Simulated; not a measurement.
# Li2HfN2: a test of stability by relaxation, part 2 of 3

Aim: for Li2HfN2, break the symmetry and see whether a relaxation comes back.

DFT LDA, scalar-relativistic, plane waves, PAW.

## (5) Relaxation of the disturbed structure

input.yaml reads:

```yaml
crystal:
  lattice:
    - [3.1986884633, 0.0, 0.0]
    - [-1.5993442317, 2.770145468, 0.0]
    - [0.0, 0.0, 5.334964727]
  atoms:
    - { symbol: Li, position: [0.6809039054, 0.2871756352, 0.3914160277] }
    - { symbol: Li, position: [0.3475705721, 0.6205089685, 0.6245044643] }
    - { symbol: Hf, position: [-0.0094914925, 0.0307717987, -0.0053068306] }
    - { symbol: "N", position: [0.6571751742, 0.3641051321, 0.7712574878] }
    - { symbol: "N", position: [0.3238418408, 0.6974384654, 0.218128851] }
basis:
  ecutwfc: 420
kpoints:
  mp_grid: { grid: [12, 12, 4] }
hamiltonian:
  xc: lda
scf:
  occupations: { method: gaussian, width: 0.05 }
output:
  forces: true
  stress: true
  eigenvalues: true
relax:
  adjacent_minimum: "off"
  f_tol: 0.01
  max_steps: 80
  cell: { stress_tol: 0.1 }
```

Started as:

```sh
$ dft run input.yaml --threads 1 --pin off --max-ram 2560MiB --backend cpu --events-out ev --progress --plain --runs-dir out
```

Standard output:

```text
Warning: RAYON_NUM_THREADS=1 ignored (pool sized by the plan → 1); use --threads N
Engine: dft, aarch64-unknown-linux-gnu
Pseudopotentials: kind: paw
Pseudopotential: Li, paw, valence charge 3, recommended cutoff 420 eV (normal), Li.paw
Pseudopotential: Hf, paw, valence charge 26, recommended cutoff 420 eV (normal), Hf.paw
Pseudopotential: N, paw, valence charge 5, recommended cutoff 420 eV (normal), N.paw
Functional definition: SPW92
  exchange = slater_x
  correlation = pw_c
Crystal: 5 atoms, lattice volume = 47.272 Å³
Basis set: ecut = 420 eV, 953 PW (Γ)
Bands: 26, of which v1, the nominal top of the filled ones, is band 21 counted from 1 (20 counted from 0)
Symmetry: 1 space group operations
Space group: P1 (ITA 1), of the structure as read, at distance tolerance 3.6e-5 Å
k-points: 292 of 576 (time reversal used)
Non-local potential: Li, projectors of the file, l = 0: 3, l = 1: 2, l = 2: 1
Non-local potential: Hf, projectors of the file, l = 0: 3, l = 1: 2, l = 2: 2, l = 3: 3
Non-local potential: N, projectors of the file, l = 0: 2, l = 1: 2, l = 2: 1
PAW form: soft (Blöchl's): semilocal exchange-correlation on the pseudo side does not see the compensation charge
PAW frozen core: Hf, regenerated for the run's functional, and the local potential with it (the file was generated under x = pbe(κ = 0.804, μ = 0.2195149727645171), c = pbe(β = 0.06672455060314922))
PAW frozen core: N, regenerated for the run's functional, and the local potential with it (the file was generated under x = pbe(κ = 0.804, μ = 0.2195149727645171), c = pbe(β = 0.06672455060314922))
PAW one-centre angular grid: Li, 110 points (default); XC on 64 Gauss nodes
PAW one-centre angular grid: Hf, 590 points (default); XC on 64 Gauss nodes
PAW one-centre angular grid: N, 110 points (default); XC on 64 Gauss nodes
Initial density: superposition of atomic densities (neutral atoms: chi_scale 0, normalization atom), corrected by the library's trained network
Initial wavefunctions: pseudopotential atomic-orbital guess
Functional: x = slater, c = lda
SCF iter   1: F=—  HF=-16634.252592 eV  |F-HF|=—  |Δ(HF+E_count)|=         —  Δρ=1.40e-2  dr2=1.03e-1  ethr=1.77e-3  ⟨swp⟩=5.6  Hψ=28644  notcnv=0
preconditioner: auto → Resta (q_TF=auto, 2.675 Å⁻¹)  ε∞=4.7  [insulator: Δε(μ)=1.498 eV  Ē_g=16.772 eV  σ=0.050 eV  W_gap=1.00  n_scr=22 (ndim 8)  ℏωp=32.4 eV  f_vac=0.012  D(μ)=0.00/eV (n_scr^D=0)  ε∞_Penn≈4.7]
SCF iter   2: F=—  HF=-16634.221494 eV  |F-HF|=—  |Δ(HF+E_count)|=   3.11e-2  Δρ=4.55e-3  dr2=3.53e-3  ethr=2.45e-4  ⟨swp⟩=2.2  Hψ=12702  notcnv=0  defer=292
SCF iter   3: F=—  HF=-16634.219249 eV  |F-HF|=—  |Δ(HF+E_count)|=   2.24e-3  Δρ=2.14e-3  dr2=1.20e-3  ethr=8.39e-6  ⟨swp⟩=2.0  Hψ=13146  notcnv=0  defer=292
SCF iter   4: F=—  HF=-16634.218798 eV  |F-HF|=—  |Δ(HF+E_count)|=   4.51e-4  Δρ=6.04e-4  dr2=1.44e-4  ethr=2.86e-6  ⟨swp⟩=2.0  Hψ=12418  notcnv=0  defer=292
SCF iter   5: F=—  HF=-16634.218723 eV  |F-HF|=—  |Δ(HF+E_count)|=   7.48e-5  Δρ=2.40e-4  dr2=2.46e-5  ethr=3.42e-7  ⟨swp⟩=2.1  Hψ=13187  notcnv=0  defer=292
SCF iter   6: F=—  HF=-16634.218719 eV  |F-HF|=—  |Δ(HF+E_count)|=   3.86e-6  Δρ=4.22e-5  dr2=8.73e-7  ethr=5.86e-8  ⟨swp⟩=2.0  Hψ=13120  notcnv=0  defer=292
SCF iter   7: F=-16634.218719 eV  HF=-16634.218719 eV  |F-HF|=1.02e-8  |Δ(HF+E_count)|=   2.29e-8  Δρ=6.62e-6  dr2=2.30e-8  ethr=2.38e-10  ⟨swp⟩=8.7  Hψ=34928  notcnv=0
SCF 1 converged in 7 iterations: F = -16634.218719 eV  dr2 = 2.30e-8
relax step   1: F+E_penalty+E_count = -16634.21871933 eV  Δ(F+E_penalty+E_count) = +0.000e0 eV  max|allowed force component| = 1.403e0 eV/Å  Δτ_max = 0.0000 Å  P = +3.019 GPa  Ω = 47.272 Å³  (7 SCF iters, dr2 threshold 1.00e-7 eV, accepted)
Crystal: 5 atoms, lattice volume = 47.088 Å³
Basis set: ecut = 420 eV, 919 PW (Γ)
Initial density: handed on by an earlier stage of this run
Initial wavefunctions: those handed on with the density
iter 1 solved again at ethr=2.00e-4 eV; its pass at ethr=3.10e-3 eV (dr2=8.41e-2 eV) is discarded
SCF iter   1: F=—  HF=-16634.488213 eV  |F-HF|=—  |Δ(HF+E_count)|=         —  Δρ=1.37e-2  dr2=8.56e-2  ethr=2.00e-4  ⟨swp⟩=1.0  Hψ=42333  notcnv=0
preconditioner: auto → Resta (q_TF=auto, 2.677 Å⁻¹)  ε∞=4.7  [insulator: Δε(μ)=1.602 eV  Ē_g=16.826 eV  σ=0.050 eV  W_gap=1.00  n_scr=22 (ndim 8)  ℏωp=32.5 eV  f_vac=0.013  D(μ)=0.00/eV (n_scr^D=0)  ε∞_Penn≈4.7]
SCF iter   2: F=—  HF=-16634.468084 eV  |F-HF|=—  |Δ(HF+E_count)|=   2.01e-2  Δρ=5.58e-3  dr2=9.58e-3  ethr=2.00e-4  ⟨swp⟩=3.1  Hψ=12376  notcnv=0  defer=1
SCF iter   3: F=—  HF=-16634.465430 eV  |F-HF|=—  |Δ(HF+E_count)|=   2.65e-3  Δρ=2.51e-3  dr2=2.31e-3  ethr=2.28e-5  ⟨swp⟩=2.1  Hψ=12556  notcnv=0
SCF iter   4: F=—  HF=-16634.464876 eV  |F-HF|=—  |Δ(HF+E_count)|=   5.55e-4  Δρ=6.36e-4  dr2=1.57e-4  ethr=5.51e-6  ⟨swp⟩=2.8  Hψ=14591  notcnv=0
SCF iter   5: F=—  HF=-16634.464855 eV  |F-HF|=—  |Δ(HF+E_count)|=   2.02e-5  Δρ=1.54e-4  dr2=8.74e-6  ethr=3.73e-7  ⟨swp⟩=2.0  Hψ=12595  notcnv=0
SCF iter   6: F=—  HF=-16634.464840 eV  |F-HF|=—  |Δ(HF+E_count)|=   1.52e-5  Δρ=8.32e-5  dr2=2.14e-6  ethr=2.08e-8  ⟨swp⟩=2.2  Hψ=13765  notcnv=0
SCF iter   7: F=—  HF=-16634.464840 eV  |F-HF|=—  |Δ(HF+E_count)|=   1.45e-7  Δρ=4.03e-5  dr2=7.50e-7  ethr=5.10e-9  ⟨swp⟩=2.0  Hψ=11939  notcnv=0
SCF iter   8: F=-16634.464840 eV  HF=-16634.464840 eV  |F-HF|=1.27e-9  |Δ(HF+E_count)|=   1.42e-7  Δρ=6.89e-6  dr2=1.73e-8  ethr=1.19e-9  ⟨swp⟩=4.9  Hψ=30109  notcnv=0
SCF 2 converged in 8 iterations: F = -16634.464840 eV  dr2 = 1.73e-8
relax step   2: F+E_penalty+E_count = -16634.46484004 eV  Δ(F+E_penalty+E_count) = -2.461e-1 eV  max|allowed force component| = 8.241e-1 eV/Å  Δτ_max = 0.0789 Å  P = +1.818 GPa  Ω = 47.088 Å³  energy of the carried Pulay correction = +6.737e-4 eV  (8 SCF iters, dr2 threshold 5.00e-7 eV, accepted)
Crystal: 5 atoms, lattice volume = 47.047 Å³
Basis set: ecut = 420 eV, 935 PW (Γ)
iter 1 solved again at ethr=1.39e-4 eV; its pass at ethr=3.10e-3 eV (dr2=5.85e-2 eV) is discarded
SCF iter   1: F=—  HF=-16634.620047 eV  |F-HF|=—  |Δ(HF+E_count)|=         —  Δρ=1.35e-2  dr2=5.94e-2  ethr=1.39e-4  ⟨swp⟩=1.3  Hψ=44319  notcnv=0
preconditioner: auto → Resta (q_TF=auto, 2.677 Å⁻¹)  ε∞=4.7  [insulator: Δε(μ)=1.756 eV  Ē_g=16.855 eV  σ=0.050 eV  W_gap=1.00  n_scr=22 (ndim 8)  ℏωp=32.5 eV  f_vac=0.014  D(μ)=0.00/eV (n_scr^D=0)  ε∞_Penn≈4.7]
SCF iter   2: F=—  HF=-16634.602490 eV  |F-HF|=—  |Δ(HF+E_count)|=   1.76e-2  Δρ=6.46e-3  dr2=1.38e-2  ethr=1.39e-4  ⟨swp⟩=3.0  Hψ=14243  notcnv=0
SCF iter   3: F=—  HF=-16634.598032 eV  |F-HF|=—  |Δ(HF+E_count)|=   4.46e-3  Δρ=1.94e-3  dr2=1.91e-3  ethr=3.29e-5  ⟨swp⟩=2.1  Hψ=14082  notcnv=0
SCF iter   4: F=—  HF=-16634.597675 eV  |F-HF|=—  |Δ(HF+E_count)|=   3.57e-4  Δρ=8.34e-4  dr2=3.29e-4  ethr=4.54e-6  ⟨swp⟩=2.0  Hψ=11776  notcnv=0
SCF iter   5: F=—  HF=-16634.597603 eV  |F-HF|=—  |Δ(HF+E_count)|=   7.24e-5  Δρ=2.08e-4  dr2=2.00e-5  ethr=7.84e-7  ⟨swp⟩=2.9  Hψ=11769  notcnv=0
SCF iter   6: F=—  HF=-16634.597602 eV  |F-HF|=—  |Δ(HF+E_count)|=   9.85e-7  Δρ=6.88e-5  dr2=2.12e-6  ethr=4.75e-8  ⟨swp⟩=2.0  Hψ=11868  notcnv=0
SCF iter   7: F=-16634.597599 eV  HF=-16634.597599 eV  |F-HF|=1.89e-8  |Δ(HF+E_count)|=   2.67e-6  Δρ=1.44e-5  dr2=6.10e-8  ethr=1.19e-9  ⟨swp⟩=7.0  Hψ=39499  notcnv=0
SCF 3 converged in 7 iterations: F = -16634.597599 eV  dr2 = 6.10e-8
relax step   3: F+E_penalty+E_count = -16634.59759936 eV  Δ(F+E_penalty+E_count) = -1.328e-1 eV  max|allowed force component| = 4.019e-1 eV/Å  Δτ_max = 0.1225 Å  P = +1.080 GPa  Ω = 47.047 Å³  energy of the carried Pulay correction = +8.247e-4 eV  (7 SCF iters, dr2 threshold 5.00e-7 eV, accepted)
Crystal: 5 atoms, lattice volume = 47.289 Å³
Basis set: ecut = 420 eV, 941 PW (Γ)
iter 1 solved again at ethr=2.28e-5 eV; its pass at ethr=3.10e-3 eV (dr2=9.58e-3 eV) is discarded
SCF iter   1: F=—  HF=-16634.626759 eV  |F-HF|=—  |Δ(HF+E_count)|=         —  Δρ=4.73e-3  dr2=9.64e-3  ethr=2.28e-5  ⟨swp⟩=1.0  Hψ=40685  notcnv=0
preconditioner: auto → Resta (q_TF=auto, 2.675 Å⁻¹)  ε∞=4.7  [insulator: Δε(μ)=1.706 eV  Ē_g=16.825 eV  σ=0.050 eV  W_gap=1.00  n_scr=22 (ndim 8)  ℏωp=32.4 eV  f_vac=0.015  D(μ)=0.00/eV (n_scr^D=0)  ε∞_Penn≈4.7]
SCF iter   2: F=—  HF=-16634.623982 eV  |F-HF|=—  |Δ(HF+E_count)|=   2.78e-3  Δρ=2.39e-3  dr2=2.64e-3  ethr=2.28e-5  ⟨swp⟩=2.9  Hψ=13686  notcnv=0
SCF iter   3: F=—  HF=-16634.623047 eV  |F-HF|=—  |Δ(HF+E_count)|=   9.35e-4  Δρ=7.86e-4  dr2=4.26e-4  ethr=6.28e-6  ⟨swp⟩=2.0  Hψ=13259  notcnv=0
SCF iter   4: F=—  HF=-16634.622960 eV  |F-HF|=—  |Δ(HF+E_count)|=   8.72e-5  Δρ=3.06e-4  dr2=4.22e-5  ethr=1.01e-6  ⟨swp⟩=2.0  Hψ=11095  notcnv=0
SCF iter   5: F=—  HF=-16634.622951 eV  |F-HF|=—  |Δ(HF+E_count)|=   9.29e-6  Δρ=7.65e-5  dr2=2.81e-6  ethr=1.00e-7  ⟨swp⟩=2.1  Hψ=11790  notcnv=0
SCF iter   6: F=—  HF=-16634.622950 eV  |F-HF|=—  |Δ(HF+E_count)|=   4.83e-7  Δρ=3.09e-5  dr2=3.68e-7  ethr=1.19e-9  ⟨swp⟩=6.4  Hψ=35264  notcnv=0
SCF iter   7: F=-16634.622950 eV  HF=-16634.622950 eV  |F-HF|=4.70e-8  |Δ(HF+E_count)|=   1.91e-7  Δρ=1.22e-5  dr2=6.63e-8  ethr=8.76e-10  ⟨swp⟩=4.7  Hψ=28533  notcnv=0
SCF 4 converged in 7 iterations: F = -16634.622950 eV  dr2 = 6.63e-8
relax step   4: F+E_penalty+E_count = -16634.62295011 eV  Δ(F+E_penalty+E_count) = -2.535e-2 eV  max|allowed force component| = 5.323e-2 eV/Å  Δτ_max = 0.0295 Å  P = +0.202 GPa  Ω = 47.289 Å³  energy of the carried Pulay correction = -6.150e-5 eV  (7 SCF iters, dr2 threshold 5.00e-7 eV, accepted)
Crystal: 5 atoms, lattice volume = 47.296 Å³
iter 1 solved again at ethr=6.30e-7 eV; its pass at ethr=3.10e-3 eV (dr2=2.64e-4 eV) is discarded
SCF iter   1: F=—  HF=-16634.623518 eV  |F-HF|=—  |Δ(HF+E_count)|=         —  Δρ=5.76e-4  dr2=2.78e-4  ethr=6.30e-7  ⟨swp⟩=2.2  Hψ=38098  notcnv=0
preconditioner: auto → Resta (q_TF=auto, 2.675 Å⁻¹)  ε∞=4.7  [insulator: Δε(μ)=1.732 eV  Ē_g=16.824 eV  σ=0.050 eV  W_gap=1.00  n_scr=22 (ndim 8)  ℏωp=32.4 eV  f_vac=0.015  D(μ)=0.00/eV (n_scr^D=0)  ε∞_Penn≈4.7]
SCF iter   2: F=—  HF=-16634.623457 eV  |F-HF|=—  |Δ(HF+E_count)|=   6.08e-5  Δρ=2.87e-4  dr2=6.07e-5  ethr=6.30e-7  ⟨swp⟩=2.0  Hψ=8699  notcnv=0
SCF iter   3: F=—  HF=-16634.623441 eV  |F-HF|=—  |Δ(HF+E_count)|=   1.60e-5  Δρ=6.71e-5  dr2=2.28e-6  ethr=1.44e-7  ⟨swp⟩=2.0  Hψ=11373  notcnv=0
SCF iter   4: F=—  HF=-16634.623440 eV  |F-HF|=—  |Δ(HF+E_count)|=   1.76e-6  Δρ=3.24e-5  dr2=5.32e-7  ethr=1.19e-9  ⟨swp⟩=6.6  Hψ=35814  notcnv=0
SCF iter   5: F=-16634.623439 eV  HF=-16634.623440 eV  |F-HF|=3.99e-8  |Δ(HF+E_count)|=   7.85e-8  Δρ=1.15e-5  dr2=5.88e-8  ethr=1.19e-9  ⟨swp⟩=4.0  Hψ=26387  notcnv=0
SCF 5 converged in 5 iterations: F = -16634.623439 eV  dr2 = 5.88e-8
relax step   5: F+E_penalty+E_count = -16634.62343949 eV  Δ(F+E_penalty+E_count) = -4.894e-4 eV  max|allowed force component| = 2.683e-2 eV/Å  Δτ_max = 0.0050 Å  P = -0.149 GPa  Ω = 47.296 Å³  energy of the carried Pulay correction = -8.699e-5 eV  (5 SCF iters, dr2 threshold 5.00e-7 eV, accepted)
Crystal: 5 atoms, lattice volume = 47.250 Å³
Basis set: ecut = 420 eV, 929 PW (Γ)
iter 1 solved again at ethr=7.88e-8 eV; its pass at ethr=3.10e-3 eV (dr2=3.31e-5 eV) is discarded
SCF iter   1: F=—  HF=-16634.623655 eV  |F-HF|=—  |Δ(HF+E_count)|=         —  Δρ=2.31e-4  dr2=3.26e-5  ethr=7.88e-8  ⟨swp⟩=2.3  Hψ=37338  notcnv=0
preconditioner: auto → Resta (q_TF=auto, 2.675 Å⁻¹)  ε∞=4.7  [insulator: Δε(μ)=1.742 eV  Ē_g=16.831 eV  σ=0.050 eV  W_gap=1.00  n_scr=22 (ndim 8)  ℏωp=32.4 eV  f_vac=0.015  D(μ)=0.00/eV (n_scr^D=0)  ε∞_Penn≈4.7]
SCF iter   2: F=—  HF=-16634.623648 eV  |F-HF|=—  |Δ(HF+E_count)|=   7.33e-6  Δρ=8.69e-5  dr2=4.18e-6  ethr=7.76e-8  ⟨swp⟩=2.0  Hψ=11719  notcnv=0
SCF iter   3: F=—  HF=-16634.623647 eV  |F-HF|=—  |Δ(HF+E_count)|=   1.04e-6  Δρ=4.40e-5  dr2=1.30e-6  ethr=9.95e-9  ⟨swp⟩=2.4  Hψ=11561  notcnv=0
SCF iter   4: F=—  HF=-16634.623646 eV  |F-HF|=—  |Δ(HF+E_count)|=   4.00e-7  Δρ=1.08e-5  dr2=5.65e-8  ethr=1.73e-10  ⟨swp⟩=3.5  Hψ=32969  notcnv=0
SCF iter   5: F=-16634.623646 eV  HF=-16634.623646 eV  |F-HF|=1.18e-9  |Δ(HF+E_count)|=   8.63e-8  Δρ=5.92e-6  dr2=1.23e-8  ethr=1.34e-10  ⟨swp⟩=4.7  Hψ=27335  notcnv=0
SCF 6 converged in 5 iterations: F = -16634.623646 eV  dr2 = 1.23e-8
relax step   6: F+E_penalty+E_count = -16634.62364630 eV  Δ(F+E_penalty+E_count) = -2.068e-4 eV  max|allowed force component| = 5.930e-3 eV/Å  Δτ_max = 0.0020 Å  P = +0.060 GPa  Ω = 47.250 Å³  energy of the carried Pulay correction = +8.054e-5 eV  (5 SCF iters, dr2 threshold 7.27e-8 eV, accepted)
Initial wavefunctions: pseudopotential atomic-orbital guess (no wavefunctions were taken with the density)
iter 1 solved again at ethr=2.18e-8 eV; its pass at ethr=3.10e-3 eV (dr2=9.15e-6 eV) is discarded
SCF iter   1: F=—  HF=-16634.623518 eV  |F-HF|=—  |Δ(HF+E_count)|=         —  Δρ=7.83e-6  dr2=1.34e-8  ethr=2.18e-8  ⟨swp⟩=3.3  Hψ=50264  notcnv=0
preconditioner: auto → Resta (q_TF=auto, 2.675 Å⁻¹)  ε∞=4.7  [insulator: Δε(μ)=1.739 eV  Ē_g=16.831 eV  σ=0.050 eV  W_gap=1.00  n_scr=22 (ndim 8)  ℏωp=32.4 eV  f_vac=0.015  D(μ)=0.00/eV (n_scr^D=0)  ε∞_Penn≈4.7]
SCF iter   2: F=—  HF=-16634.623518 eV  |F-HF|=—  |Δ(HF+E_count)|=   1.11e-7  Δρ=4.61e-6  dr2=5.79e-9  ethr=3.20e-11  ⟨swp⟩=2.2  Hψ=13897  notcnv=0
SCF iter   3: F=—  HF=-16634.623518 eV  |F-HF|=—  |Δ(HF+E_count)|=   1.09e-9  Δρ=1.83e-6  dr2=1.54e-9  ethr=1.38e-11  ⟨swp⟩=2.0  Hψ=13723  notcnv=0
SCF iter   4: F=-16634.623518 eV  HF=-16634.623518 eV  |F-HF|=2.18e-11  |Δ(HF+E_count)|=  3.64e-10  Δρ=4.16e-7  dr2=6.01e-11  ethr=1.00e-12  ⟨swp⟩=3.2  Hψ=31961  notcnv=0
SCF 7 converged in 4 iterations: F = -16634.623518 eV  dr2 = 6.01e-11
relax step   7: F+E_penalty+E_count = -16634.62351822 eV  Δ(F+E_penalty+E_count) = +1.281e-4 eV  max|allowed force component| = 5.928e-3 eV/Å  Δτ_max = 0.0000 Å  P = +0.059 GPa  Ω = 47.250 Å³  stress off target by 6.56e-2 GPa  SCF on the basis re-selected at this cell (its energy is not comparable with the rows above)  (4 SCF iters)
basis re-selected at this cell: Δ(F+E_penalty+E_count) = +1.281e-4 eV, ΔP = -0.001 GPa vs the last step (what re-selecting the basis moved, of the pressure what is left beyond the Pulay correction that the steps carried, after the strain that the cell walked since its last selection, with what the two solves' SCF thresholds leave and, on support functions, any second-order correction that the steps lacked; it is no measure of the basis error at this ecutwfc). This SCF's stress stands 6.56e-2 GPa from its target on what of the cell is left free (relax.cell.stress_tol is 1.00e-1 GPa) and its largest allowed force component is 5.93e-3 eV/Å (relax.f_tol is 1.00e-2 eV/Å): within both
SCF converged after 4 iterations
Free energy (F): -16634.623518 eV
Harris-Foulkes:  -16634.623518 eV  (|F-HF|=2.18e-11)
Internal energy: -16634.623518 eV  (E = F + TS)
E sigma→0 (E₀):  -16634.623518 eV
Fermi energy:    13.560729 eV
--- Per-component energies (eV) ---
  E_band       = -170.158098
  E_kinetic    = 734.149597
  E_local      = -7281.952005  (includes V_loc(G=0)·N_el)
  E_nonlocal   = -1203.251796
  E_hartree    = 3340.909188
  E_xc         = -441.335056
  E_vxc        = -451.004464  (∫ρ·V_xc dr)
  E_paw        = -6959.778310  (= ΣΔE_a)
  E_vpaw       = 1350.081519  (= ΣTr[D̂ρ^β])
  E_aug_tail   = 0.000249  (compensation charges beyond the density's cutoff)
  E_ewald      = -4825.982716
  E_core_change = 2.617331  (= ΣΔE_core)
  E_smearing   = -0.000000  (= −TS)
  E_closure    = 0.000000  (closes the sum)
  Σ components = -16634.623518   (vs F -16634.623518, Δ=0.00e0)
--- Forces (eV/Å), atoms counted from 1 ---
  atom   1  Li     0.00028277     0.00000515    -0.00592774
  atom   2  Li    -0.00027735    -0.00002678     0.00582823
  atom   3  Hf     0.00020205    -0.00025851     0.00015737
  atom   4  N     -0.00012160     0.00057491    -0.00418548
  atom   5  N     -0.00008592    -0.00029473     0.00412765
  max |Σ_I F_I| component: 4.23e-8 eV/Å
--- Stress (GPa, compression-positive) ---
        0.056115      -0.005291      -0.001147
       -0.005291       0.061260      -0.003771
       -0.001147      -0.003771       0.058587
  P = ⅓ Tr σ = 0.0587 GPa (0.587 kbar)
--- Band table (eV; the first three rows and the last of 292) ---
  k-point 0: bands = ["-48.0789", "-30.6308", "-30.3855", "-17.0036", "-16.5520", "-16.5520", "-1.3545", "0.4910", "1.9687", "1.9858", "1.9858", "2.0245", "2.0245", "2.0711", "2.2159", "7.5500", "9.6852", "9.6854", "12.2884", "12.6915", "12.6917", "16.1413", "16.1417", "16.5710", "17.7342", "20.1481"]
  k-point 1: bands = ["-48.0789", "-30.6315", "-30.3849", "-17.0032", "-16.5520", "-16.5520", "-1.3305", "0.4338", "1.9688", "1.9856", "1.9856", "2.0246", "2.0246", "2.0711", "2.1916", "7.9784", "9.7259", "9.7261", "11.5189", "12.5755", "12.5757", "16.0901", "16.0906", "16.8595", "18.3420", "20.2774"]
  k-point 2: bands = ["-48.0789", "-30.6321", "-30.3844", "-17.0028", "-16.5520", "-16.5520", "-1.3052", "0.3756", "1.9688", "1.9854", "1.9854", "2.0247", "2.0247", "2.0711", "2.1697", "8.6092", "9.7698", "9.7701", "10.6173", "12.4614", "12.4616", "16.0395", "16.0400", "17.1346", "19.3672", "19.9686"]
  k-point 291: bands = ["-48.0375", "-30.5362", "-30.4552", "-17.2913", "-16.8455", "-16.7126", "-0.3448", "0.6160", "1.9807", "1.9965", "2.0050", "2.0184", "2.0364", "2.0388", "2.2254", "7.6024", "9.4013", "9.7083", "9.7935", "11.7727", "11.8747", "14.4304", "17.3128", "18.7768", "18.9670", "20.8778"]
--- Relaxed structure (6 steps of the walk, 6 accepted, 1 SCFs on fresh bases) ---
  F+E_penalty+E_count = -16634.62351822 eV   max|allowed force component| = 5.928e-3 eV/Å   (the final SCF, on the basis selected at the relaxed cell)
  cell:  # Å, volume = 47.2502 Å³
    - [3.198448198282829, 4.522546961616087e-5, 2.0792680756819107e-5]
    - [-1.5991849327858252, 2.7698669099188344, 4.803738866446841e-6]
    - [3.467928174004166e-5, 2.9273512007726678e-5, 5.333368176223974]
  atoms:
    - { symbol: Li, position: [0.66665458646592, 0.3333353118891917, 0.38361928015853036] }
    - { symbol: Li, position: [0.33334623314420425, 0.6666628932861187, 0.6163819599299266] }
    - { symbol: Hf, position: [-2.3688480547285137e-6, 1.2978633300731623e-5, -9.663329020909168e-7] }
    - { symbol: N, position: [0.6666663435529877, 0.33331674853889637, 0.7765377744093052] }
    - { symbol: N, position: [0.3333352056849428, 0.6666720675524923, 0.22346195203514027] }
```

It took 4.7 min on 1 thread of Arm Neoverse V1, shared host; peak memory 0.62 GiB.

Step by step:

```csv
step,energy from step 1 (eV/cell),largest force component (eV/Å),pressure (GPa),volume (Å³)
1,0.0000,1.4026,3.02,47.27
2,-0.2461,0.8241,1.82,47.09
3,-0.3789,0.4019,1.08,47.05
4,-0.4042,0.0532,0.20,47.29
5,-0.4047,0.0268,-0.15,47.30
6,-0.4049,0.0059,0.06,47.25
7,-0.4048,0.0059,0.06,47.25
```

Step 1 is the start. Step 7 repeats the geometry before it on a plane-wave basis chosen anew for that cell, so its energy need not be comparable with the rows above.

|  | before | after | change |
| --- | --- | --- | --- |
| a (Å) | 3.199 | 3.198 | 0.0 % |
| b (Å) | 3.199 | 3.198 | 0.0 % |
| c (Å) | 5.335 | 5.333 | 0.0 % |
| volume (Å³/atom) | 9.45 | 9.45 | 0.0 % |
| shortest distance (Å) | 1.755 | 2.035 | +16.0 % |
| space group (0.01 Å) | P1 | P-3m1 | changed |

(Continued in part 3 of 3.)
